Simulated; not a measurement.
# GdP: fixed spin moment, part 3 of 4

Aim: map the energy of GdP against its total spin moment, held by a constraint, beside free and non-magnetic runs and runs in a field. The runs shown use PAW, LAPW and crystal datasets.

DFT PBE; a Materials Project cell. «Crystal datasets» are all-electron PAW datasets made for this crystal. Earlier steps stand in the parts before.

### Step 6. Total moment held at 0 μB, PAW

input.yaml

```yaml
crystal:
  lattice:
    - [0.0, 2.8699375197, 2.8699375197]
    - [2.8699375197, 0.0, 2.8699375197]
    - [2.8699375197, 2.8699375197, 0.0]
  atoms:
    - { symbol: Gd, position: [0.0, 0.0, 0.0] }
    - { symbol: P, position: [0.5, 0.5, 0.5] }
magnetization:
  spin_polarized: true
  initial_magnetization: 0.0
  spin_locking: { lock_magnetization: hard }
kpoints:
  mp_grid: { grid: [9, 9, 9] }
scf:
  occupations: { method: fermi_dirac, width: 0.05 }
hamiltonian:
  xc: pbe
  pseudopotentials: { kind: paw }
output:
  forces: true
  stress: true
  eigenvalues: true
  write_density: true
  write_potential: true
  elf: true
  volumetric_format: npy
```

Run with:

```sh
$ dft run input.yaml --threads 1 --pin off --max-ram 3072MiB --backend cpu --events-out ev --progress --plain --runs-dir out
```

Log:

```text
[... 1 line left out ...]
band count auto-derived: 18, from the close of a first SCF at 16 (N_el = 23.0; filled up to band 12; 16 by the electrons, moments and atoms)
Engine: dft
Pseudopotentials: kind: paw
Pseudopotential: Gd, paw, valence charge 18, recommended cutoff 420 eV (normal)
Pseudopotential: P, paw, valence charge 5, recommended cutoff 420 eV (normal)
Functional definition: PBE
  parameter kappa = 0.804
  parameter beta = 0.06672455060314922
  exchange = pbe_x(kappa = kappa, mu = beta*pi^2/3)
  correlation = pbe_c(beta = beta)
Crystal: 2 atoms, lattice volume = 47.277 Å³
Basis set: ecut = 420 eV, 941 PW (Γ), exchange–correlation on 60×60×60 points (8 copies of the dense FFT grid, shifted against one another)
Bands: 16, of which v1, the nominal top of the filled ones, is band 12 counted from 1 (11 counted from 0)
Symmetry: 48 space group operations
Space group: Fm-3m (ITA 225), of the structure as read, at distance tolerance 3.6e-5 Å
k-points: 35 of 729
Non-local potential: Gd, projectors of the file, l = 0: 3, l = 1: 2, l = 2: 2, l = 3: 3
Non-local potential: P, projectors of the file, l = 0: 2, l = 1: 2, l = 2: 2
PAW form: soft (Blöchl's): semilocal exchange-correlation on the pseudo side does not see the compensation charge
PAW one-centre angular grid: Gd, 590 points (default); XC on 64 Gauss nodes
PAW one-centre angular grid: P, 110 points (default); XC on 64 Gauss nodes
Initial density: superposition of atomic densities (chi_scale 0.1, normalization cell, long waves kept (reshape's long-wave potential 0.00 eV rms))
Initial wavefunctions: pseudopotential atomic-orbital guess
Functional: x = pbe(κ = 0.804, μ = 0.2195149727645171), c = pbe(β = 0.06672455060314922)
iter 1 solved again at ethr=1.51e-3 eV; its pass at ethr=3.10e-3 eV (dr2=3.48e-1 eV) is discarded
SCF iter   1: F=—  HF=-10083.434914 eV  |F-HF|=—  |Δ(HF+E_count)|=         —  Δρ=1.26e-2 (↑1.26e-2 ↓1.26e-2)  dr2=3.46e-1  dr2_m=0.00e0  M=0.000 μB ∫|m|=0.000 μB  β_m=0.30  ethr=1.51e-3  ⟨swp⟩=1.0  Hψ=3475  notcnv=0
preconditioner: auto → Kerker (q_TF=auto, 2.420 Å⁻¹)  [metal: Δε(μ)=0.003 eV  Ē_g=7.375 eV  σ=0.050 eV  W_gap=0.02  n_scr=14 (ndim 8)  ℏωp=24.7 eV  f_vac=0.000  D(μ)=47.26/eV (n_scr^D=1916)]
spin=Collinear: Kerker preconditioning applied to the charge; magnetization (m = ρ↑ − ρ↓) channel mixes plain (no charge-response kernel on spin).
SCF iter   2: F=—  HF=-10083.451814 eV  |F-HF|=—  |Δ(HF+E_count)|=   1.69e-2  Δρ=1.70e-2 (↑1.70e-2 ↓1.70e-2)  dr2=4.09e-1  dr2_m=0.00e0  M=0.000 μB ∫|m|=0.000 μB  β_m=0.22  ethr=1.51e-3  ⟨swp⟩=2.5  Hψ=836  notcnv=0
SCF iter   3: F=—  HF=-10083.422894 eV  |F-HF|=—  |Δ(HF+E_count)|=   2.89e-2  Δρ=8.30e-3 (↑8.30e-3 ↓8.30e-3)  dr2=1.40e-1  dr2_m=0.00e0  M=0.000 μB ∫|m|=0.000 μB  β_m=0.07  ethr=1.51e-3  ⟨swp⟩=2.1  Hψ=904  notcnv=0
SCF iter   4: F=—  HF=-10083.419623 eV  |F-HF|=—  |Δ(HF+E_count)|=   3.27e-3  Δρ=6.65e-3 (↑6.65e-3 ↓6.65e-3)  dr2=7.32e-2  dr2_m=0.00e0  M=0.000 μB ∫|m|=0.000 μB  β_m=0.11  ethr=6.07e-4  ⟨swp⟩=1.2  Hψ=568  notcnv=0
SCF iter   5: F=—  HF=-10083.419957 eV  |F-HF|=—  |Δ(HF+E_count)|=   3.33e-4  Δρ=3.72e-3 (↑3.72e-3 ↓3.72e-3)  dr2=2.66e-2  dr2_m=0.00e0  M=0.000 μB ∫|m|=0.000 μB  β_m=0.25  ethr=3.18e-4  ⟨swp⟩=2.0  Hψ=620  notcnv=0
SCF iter   6: F=—  HF=-10083.424590 eV  |F-HF|=—  |Δ(HF+E_count)|=   4.63e-3  Δρ=2.54e-3 (↑2.54e-3 ↓2.54e-3)  dr2=9.80e-3  dr2_m=0.00e0  M=0.000 μB ∫|m|=0.000 μB  β_m=0.47  ethr=1.16e-4  ⟨swp⟩=2.8  Hψ=1067  notcnv=0
SCF iter   7: F=—  HF=-10083.424618 eV  |F-HF|=—  |Δ(HF+E_count)|=   2.75e-5  Δρ=1.36e-3 (↑1.36e-3 ↓1.36e-3)  dr2=2.43e-3  dr2_m=0.00e0  M=0.000 μB ∫|m|=0.000 μB  β_m=0.74  ethr=4.26e-5  ⟨swp⟩=2.4  Hψ=773  notcnv=0
SCF iter   8: F=—  HF=-10083.427573 eV  |F-HF|=—  |Δ(HF+E_count)|=   2.96e-3  Δρ=3.23e-3 (↑3.23e-3 ↓3.23e-3)  dr2=1.25e-2  dr2_m=0.00e0  M=0.000 μB ∫|m|=0.000 μB  β_m=0.16  ethr=1.06e-5  ⟨swp⟩=1.1  Hψ=584  notcnv=0  recentre
SCF iter   9: F=—  HF=-10083.425406 eV  |F-HF|=—  |Δ(HF+E_count)|=   2.17e-3  Δρ=8.36e-4 (↑8.36e-4 ↓8.36e-4)  dr2=2.88e-4  dr2_m=0.00e0  M=0.000 μB ∫|m|=0.000 μB  β_m=0.61  ethr=1.06e-5  ⟨swp⟩=2.3  Hψ=765  notcnv=0
[... 8 lines left out ...]
SCF 1, on 16 bands, converged in 17 iterations: F = -10083.431181 eV; the run's SCF on all bands comes behind
Following the negative reading down, search 1: the free energy F (with its fill's electron-count term) along its direction. At the converged state itself: F - F(close) = -5.275e-11 eV
  point 1 (+, 4.0e-4 eV away): F - F(close) = -1.036e-2 eV
  point 2 (+, 1.6e-3 eV away): F - F(close) = -4.132e-2 eV
  point 3 (+, 6.4e-3 eV away): F - F(close) = -1.630e-1 eV
  point 4 (+, 2.6e-2 eV away): F - F(close) = -6.074e-1 eV
  point 5 (+, 1.0e-1 eV away): F - F(close) = -1.561e0 eV
  point 6 (+, 4.1e-1 eV away): F - F(close) = -2.033e0 eV
  point 7 (+, 1.6e0 eV away): F - F(close) = -2.101e0 eV
  point 8 (+, 6.6e0 eV away): F - F(close) = -2.048e0 eV
  point 9 (+, 2.6e1 eV away): F - F(close) = -1.061e0 eV
Initial density: handed on by an earlier stage of this run
Initial wavefunctions: those handed on with the density
[... 1 line left out ...]
preconditioner: auto → Kerker (q_TF=auto, 2.420 Å⁻¹)  [metal: Δε(μ)=0.088 eV  Ē_g=8.333 eV  σ=0.050 eV  W_gap=0.41  n_scr=14 (ndim 8)  ℏωp=24.7 eV  f_vac=0.000  D(μ)=8.11/eV (n_scr^D=136)]
spin=Collinear: Kerker preconditioning applied to the charge; magnetization (m = ρ↑ − ρ↓) channel mixes plain (no charge-response kernel on spin).
[... 9 lines left out ...]
SCF 2, on 16 bands, converged in 10 iterations: F = -10085.580141 eV; the run's SCF on all bands comes behind
The SCF behind sets out from the state of the SCF that stage 1 started: 2.1 eV lower in free energy than the state whose close was followed first; 17 iterations were spent on what was left
The result of the SCF on 16 bands, without a stress, told ahead of the SCF on all bands, whose result is the run's:
SCF converged after 10 iterations
Stability checked in part: among states of this total moment the steps that led to this state did not find it unstable. No probe was made; neither looks for a lower state of another moment (fixed_total_moment; see scf.lower_state_search)
Magnetization: -0.0000 μB (11.5000 up, 11.5000 down)
Absolute magnetization: 2.7122 μB (∫|ρ↑−ρ↓|, with the PAW one-centre terms)
Spin contamination: 2.9025 ħ² per cell (⟨S²⟩ above its minimum at these occupations)
Per-site moments (μB) at R_I (Å): [(0.2562615845929878, 1.18384922687625), (-0.14649421175400376, 1.18384922687625)]
Free energy (F): -10085.580141 eV
Harris-Foulkes:  -10085.580141 eV  (|F-HF|=2.71e-8)
Internal energy: -10085.519367 eV  (E = F + TS)
E sigma→0 (E₀):  -10085.549754 eV
Entropy (-TS):   -0.060774 eV (-30.387 meV/atom)
Fermi energy:    10.679191 (↑ 10.181461, ↓ 11.176921) eV
--- Per-component energies (eV) ---
  E_band       = 6.293444
  E_kinetic    = 471.536536
  E_local      = -2274.221797  (includes V_loc(G=0)·N_el)
  E_nonlocal   = 334.289332
  E_hartree    = 950.706045
  E_xc         = -293.757302
  E_vxc        = -312.445664  (∫ρ·V_xc dr)
  E_paw        = -7020.919155  (= ΣΔE_a)
  E_vpaw       = -114.268359  (= ΣTr[D̂ρ^β])
  E_aug_tail   = 0.000003  (compensation charges beyond the density's cutoff)
  E_ewald      = -2253.153029
  E_smearing   = -0.060774  (= −TS)
  E_closure    = -0.000000  (closes the sum)
  Σ components = -10085.580141   (vs F -10085.580141, Δ=0.00e0)
--- Forces (eV/Å), atoms counted from 1 ---
  atom   1  Gd    -0.00000000     0.00000000     0.00000000
  atom   2  P      0.00000000     0.00000000    -0.00000000
  max |Σ_I F_I| component: 2.86e-30 eV/Å
--- Band table (eV; the first three rows and the last of 70) ---
  k-point 0 ↑: bands = ["-31.3307", "-9.1551", "-9.1551", "-9.1551", "0.6667", "9.1799", "9.3358", "9.3358", "9.3358", "11.5264", "11.5264", "11.5264", "11.8420", "11.8420", "11.8420", "12.8151"]
  k-point 1 ↑: bands = ["-31.3287", "-9.2014", "-9.1590", "-9.1590", "0.8285", "9.1796", "9.2184", "9.3202", "9.3202", "10.9781", "11.2115", "11.2115", "11.4975", "11.4975", "11.5270", "13.1143"]
  k-point 2 ↑: bands = ["-31.3236", "-9.3153", "-9.1688", "-9.1688", "1.2644", "8.6330", "9.2027", "9.2610", "9.2610", "10.1082", "10.4243", "10.4243", "11.4465", "11.4465", "11.5285", "13.5409"]
  k-point 34 ↓: bands = ["-31.2083", "-9.3340", "-9.2858", "-9.2170", "1.7359", "8.2725", "8.8669", "8.9220", "9.5455", "9.5705", "9.7999", "11.2243", "11.2450", "11.3048", "11.7326", "13.7934"]
Bands: 18, of which v1, the nominal top of the filled ones, is band 12 counted from 1 (11 counted from 0)
[... 2 lines left out ...]
preconditioner: auto → Kerker (q_TF=auto, 2.420 Å⁻¹)  [metal: Δε(μ)=0.029 eV  Ē_g=9.814 eV  σ=0.050 eV  W_gap=0.14  n_scr=14 (ndim 8)  ℏωp=24.7 eV  f_vac=0.000  D(μ)=7.41/eV (n_scr^D=112)]
spin=Collinear: Kerker preconditioning applied to the charge; magnetization (m = ρ↑ − ρ↓) channel mixes plain (no charge-response kernel on spin).
[... 5 lines left out ...]
SCF 3 converged in 4 iterations: F = -10085.580141 eV  dr2 = 1.86e-9
Symmetry: 16 space group operations
k-points: 75 of 729
[... 4 lines left out ...]
spin=Collinear: Kerker preconditioning applied to the charge; magnetization (m = ρ↑ − ρ↓) channel mixes plain (no charge-response kernel on spin).
[... 5 lines left out ...]
SCF 4 converged in 6 iterations: F = -10085.635943 eV  dr2 = 2.87e-9
[... 3 lines left out ...]
spin=Collinear: Kerker preconditioning applied to the charge; magnetization (m = ρ↑ − ρ↓) channel mixes plain (no charge-response kernel on spin).
[... 1 line left out ...]
SCF 5 converged in 2 iterations: F = -10085.635943 eV  dr2 = 1.05e-9
Symmetry: 8 space group operations
k-points: 125 of 729
[... 2 lines left out ...]
spin=Collinear: Kerker preconditioning applied to the charge; magnetization (m = ρ↑ − ρ↓) channel mixes plain (no charge-response kernel on spin).
[... 6 lines left out ...]
SCF 6 converged in 7 iterations: F = -10085.649510 eV  dr2 = 4.31e-10
[... 3 lines left out ...]
spin=Collinear: Kerker preconditioning applied to the charge; magnetization (m = ρ↑ − ρ↓) channel mixes plain (no charge-response kernel on spin).
[... 1 line left out ...]
SCF 7 converged in 2 iterations: F = -10085.649510 eV  dr2 = 5.18e-10
Symmetry: 4 space group operations
k-points: 205 of 729
[... 2 lines left out ...]
spin=Collinear: Kerker preconditioning applied to the charge; magnetization (m = ρ↑ − ρ↓) channel mixes plain (no charge-response kernel on spin).
[... 6 lines left out ...]
SCF 8 converged in 7 iterations: F = -10085.664103 eV  dr2 = 4.82e-10
[... 3 lines left out ...]
spin=Collinear: Kerker preconditioning applied to the charge; magnetization (m = ρ↑ − ρ↓) channel mixes plain (no charge-response kernel on spin).
[... 1 line left out ...]
SCF 9 converged in 2 iterations: F = -10085.664103 eV  dr2 = 4.94e-10
Symmetry: 2 space group operations
k-points: 365 of 729
[... 2 lines left out ...]
spin=Collinear: Kerker preconditioning applied to the charge; magnetization (m = ρ↑ − ρ↓) channel mixes plain (no charge-response kernel on spin).
[... 8 lines left out ...]
SCF 10 converged in 9 iterations: F = -10085.681783 eV  dr2 = 5.26e-9
[... 3 lines left out ...]
spin=Collinear: Kerker preconditioning applied to the charge; magnetization (m = ρ↑ − ρ↓) channel mixes plain (no charge-response kernel on spin).
[... 1 line left out ...]
SCF 11 converged in 2 iterations: F = -10085.681783 eV  dr2 = 1.73e-9
[... 2 lines left out ...]
spin=Collinear: Kerker preconditioning applied to the charge; magnetization (m = ρ↑ − ρ↓) channel mixes plain (no charge-response kernel on spin).
[... 3 lines left out ...]
an SCF along what the orbitals of the run's state read of its open shells (or to have them read: on a GPU, or by another smearing), with 46 of the crystal's symmetry operations given up (365 k-points in place of 35), reached no lower state that the run goes on to. This is no proof of a minimum
Symmetry: 12 space group operations
k-points: 85 of 729
[... 2 lines left out ...]
spin=Collinear: Kerker preconditioning applied to the charge; magnetization (m = ρ↑ − ρ↓) channel mixes plain (no charge-response kernel on spin).
[... 3 lines left out ...]
an SCF from an earlier converged SCF that another search, or another magnetic order, replaced, along what its orbitals showed of its open shells (or to have them read), with 36 of the crystal's symmetry operations given up (85 k-points in place of 35), reached no lower state that the run goes on to. This is no proof of a minimum
SCF converged after 2 iterations
Stability not told: the SCF's own minimisation came to no verdict on its close; the lowest value that the minimisation read is 3.0e-3 (residual 9.3e-4): no lower mode is shown, and none is ruled out
Magnetization: -0.0000 μB (11.5000 up, 11.5000 down)
Absolute magnetization: 2.5511 μB (∫|ρ↑−ρ↓|, with the PAW one-centre terms)
Spin contamination: 2.9606 ħ² per cell (⟨S²⟩ above its minimum at these occupations)
Per-site moments (μB) at R_I (Å): [(0.09545704236298747, 1.18384922687625), (-0.06520562086173855, 1.18384922687625)]
Free energy (F): -10085.681783 eV
Harris-Foulkes:  -10085.681783 eV  (|F-HF|=2.53e-9)
Internal energy: -10085.635976 eV  (E = F + TS)
E sigma→0 (E₀):  -10085.658880 eV
Entropy (-TS):   -0.045807 eV (-22.903 meV/atom)
Fermi energy:    10.492115 (↑ 10.357190, ↓ 10.627040) eV
--- Per-component energies (eV) ---
  E_band       = 5.371071
  E_kinetic    = 471.766875
  E_local      = -2273.199963  (includes V_loc(G=0)·N_el)
  E_nonlocal   = 333.736785
  E_hartree    = 949.791943
  E_xc         = -293.947577
  E_vxc        = -312.679486  (∫ρ·V_xc dr)
  E_paw        = -7020.631013  (= ΣΔE_a)
  E_vpaw       = -113.834870  (= ΣTr[D̂ρ^β])
  E_aug_tail   = 0.000003  (compensation charges beyond the density's cutoff)
  E_ewald      = -2253.153029
  E_smearing   = -0.045807  (= −TS)
  E_closure    = 0.000000  (closes the sum)
  Σ components = -10085.681783   (vs F -10085.681783, Δ=0.00e0)
--- Forces (eV/Å), atoms counted from 1 ---
  atom   1  Gd     0.00000000     0.00000000     0.00000000
  atom   2  P      0.00000000     0.00000000     0.00000000
  max |Σ_I F_I| component: 0.00e0 eV/Å
--- Stress (GPa, compression-positive) ---
        0.508596       0.459332      -0.463296
        0.459608       0.505519       0.461314
       -0.463707       0.461475       0.505356
  P = ⅓ Tr σ = 0.5065 GPa (5.065 kbar)
--- Band table (eV; the first three rows and the last of 730) ---
  k-point 0 ↑: bands = ["-31.3534", "-9.1963", "-9.1762", "-9.1761", "0.6537", "9.1625", "9.1638", "9.2962", "9.7088", "11.0474", "11.0518", "11.4695", "11.9745", "12.1635", "12.1666", "12.7580", "12.7580", "12.7601"]
  k-point 1 ↑: bands = ["-31.3514", "-9.2262", "-9.1966", "-9.1801", "0.8159", "9.0855", "9.1547", "9.2945", "9.6500", "10.6086", "10.7871", "11.2956", "11.4870", "11.6952", "11.7461", "13.0550", "13.0674", "13.1703"]
  k-point 2 ↑: bands = ["-31.3462", "-9.3392", "-9.2076", "-9.1901", "1.2531", "8.6050", "9.1273", "9.2818", "9.4643", "9.8283", "10.1588", "10.6523", "11.4318", "11.5102", "11.5307", "13.5325", "13.7142", "13.7259"]
  k-point 364 ↓: bands = ["-31.2966", "-9.5243", "-9.2292", "-9.1778", "2.1818", "7.0015", "8.9184", "8.9322", "9.4098", "9.4439", "9.4910", "10.5675", "11.3902", "11.4408", "11.5252", "14.9131", "15.5581", "15.6481"]
```

Run time: 13 min. Hardware: 1 thread of Arm Neoverse V2, shared host; peak memory 1.6 GiB.

Result: total moment 0.00 μB; site moments Gd1 0.10, P2 -0.07 μB; pressure 0.51 GPa; no gap.

The fields are shown in the conventional cell of this run's space group, carried over from its grid by interpolation.

Density in a lattice plane of the grid's cell (edges 5.74 and 5.74 Å, at 0.000 of the third edge), which holds Gd and P.

Values in e/Å³, 12 rows by 12 columns:
```
 7.44  3.62  0.53  0.20  0.40  0.67  0.52  0.67  0.41  0.20  0.53  3.63
 0.96  0.54  0.15  0.11  0.21  0.40  0.53  0.41  0.21  0.11  0.15  0.53
 0.27  0.21  0.11  0.08  0.11  0.21  0.27  0.20  0.11  0.08  0.11  0.20
 0.53  0.40  0.21  0.11  0.15  0.54  0.96  0.53  0.15  0.11  0.21  0.41
 0.52  0.67  0.40  0.20  0.53  3.62  7.44  3.63  0.53  0.20  0.41  0.67
 0.04  0.52  0.53  0.27  0.96  7.44 14.04  7.44  0.96  0.27  0.53  0.52
 0.52  0.67  0.41  0.20  0.53  3.63  7.44  3.62  0.53  0.20  0.40  0.67
 0.53  0.41  0.21  0.11  0.15  0.53  0.96  0.54  0.15  0.11  0.21  0.40
 0.27  0.20  0.11  0.08  0.11  0.20  0.27  0.21  0.11  0.08  0.11  0.21
 0.96  0.53  0.15  0.11  0.21  0.41  0.53  0.40  0.21  0.11  0.15  0.54
 7.44  3.63  0.53  0.20  0.41  0.67  0.52  0.67  0.40  0.20  0.53  3.62
14.04  7.44  0.96  0.27  0.53  0.52  0.04  0.52  0.53  0.27  0.96  7.44
```
Columns run along the first of these edges and rows up along the second, over one cell in 12 and 12 even steps from the bottom left corner. Atoms in the plane (fractional): Gd at (0.00, 0.00), Gd at (0.50, 0.50), P at (0.00, 0.50), P at (0.50, 0.00).

ELF in the same plane.

Ten even steps from ' ' (0.02) to '@' (0.84):
```
**%%@@@@**::--##@@@@++..  ..**@@@@##--::++@@@@%%
@@@@@@##--..::##@@@@@@##**##@@@@@@##::..--##@@@@
%%##**--..  ::++%%@@@@@@@@@@@@@@%%**::  ..--**##
--::..      ..--**##%%%%%%%%%%##**--..      ..::
------::::......::::----------::::......::::----
%%%%%%##**--..      ..::--::..      ..--**##%%%%
@@@@@@@@%%++::  ..--**##%%##**--..  ::**%%@@@@@@
**##@@@@@@##::..--##@@@@@@@@@@##--..::##@@@@@@##
  ..++@@@@##--::**@@@@%%**%%@@@@++::--##@@@@**..
    --%%@@##--::**@@@@++  ++@@@@**::--##@@%%--  
  ..**@@@@##--::++@@@@%%**%%@@@@**::--##@@@@++..
**##@@@@@@##::..--##@@@@@@@@@@##--..::##@@@@@@##
@@@@@@@@%%**::  ..--**##%%##**--..  ::++%%@@@@@@
%%%%%%##**--..      ..::--::..      ..--**##%%%%
------::::......::::----------::::......::::----
--::..      ..--**##%%%%%%%%%%##**--..      ..::
%%##**--..  ::**%%@@@@@@@@@@@@@@%%++::  ..--**##
@@@@@@##--..::##@@@@@@##**##@@@@@@##::..--##@@@@
**%%@@@@++::--##@@@@**..  ..++@@@@##--::**@@@@%%
  ++@@@@**::--##@@%%--      --%%@@##--::**@@@@++
```
Columns run along the first of these edges and rows up along the second, over one cell in 24 and 20 even steps from the bottom left corner. Atoms in the plane (fractional): Gd at (0.00, 0.00), Gd at (0.50, 0.50), P at (0.00, 0.50), P at (0.50, 0.00).

Both are smooth fields of the valence electrons: close to the nuclei they are not physical.

Spin density (up less down) in a lattice plane of the grid's cell (edges 5.74 and 5.74 Å, at 0.000 of the third edge), which holds Gd and P.

Values in e/Å³, 12 rows by 12 columns:
```
 0.17 -0.18 -0.04  0.00 -0.01 -0.01 -0.01 -0.01 -0.01 -0.01 -0.06 -0.11
 0.05  0.00 -0.01  0.00  0.00 -0.01 -0.01 -0.01  0.00  0.00 -0.01  0.05
 0.00  0.00  0.00  0.00  0.00  0.00  0.00  0.00  0.00  0.00  0.00  0.00
-0.01 -0.01  0.00  0.00 -0.01  0.00  0.05  0.05 -0.01  0.00  0.00 -0.01
-0.01 -0.01 -0.01  0.00 -0.04 -0.18  0.17 -0.11 -0.06 -0.01 -0.01 -0.01
 0.00 -0.01 -0.01  0.00  0.05  0.16  0.23  0.16  0.05  0.00 -0.01 -0.01
-0.01 -0.01 -0.01 -0.01 -0.06 -0.11  0.17 -0.18 -0.04  0.00 -0.01 -0.01
-0.01 -0.01  0.00  0.00 -0.01  0.05  0.05  0.00 -0.01  0.00  0.00 -0.01
 0.00  0.00  0.00  0.00  0.00  0.00  0.00  0.00  0.00  0.00  0.00  0.00
 0.05  0.05 -0.01  0.00  0.00 -0.01 -0.01 -0.01  0.00  0.00 -0.01  0.00
 0.17 -0.11 -0.06 -0.01 -0.01 -0.01 -0.01 -0.01 -0.01  0.00 -0.04 -0.18
 0.23  0.16  0.05  0.00 -0.01 -0.01  0.00 -0.01 -0.01  0.00  0.05  0.16
```
Columns run along the first of these edges and rows up along the second, over one cell in 12 and 12 even steps from the bottom left corner. Atoms in the plane (fractional): Gd at (0.00, 0.00), Gd at (0.50, 0.50), P at (0.00, 0.50), P at (0.50, 0.00).

The highest ELF values outside the cores: 0.84 in the shell around P, 0.9 Å from P.

[end of part 3 of 4]
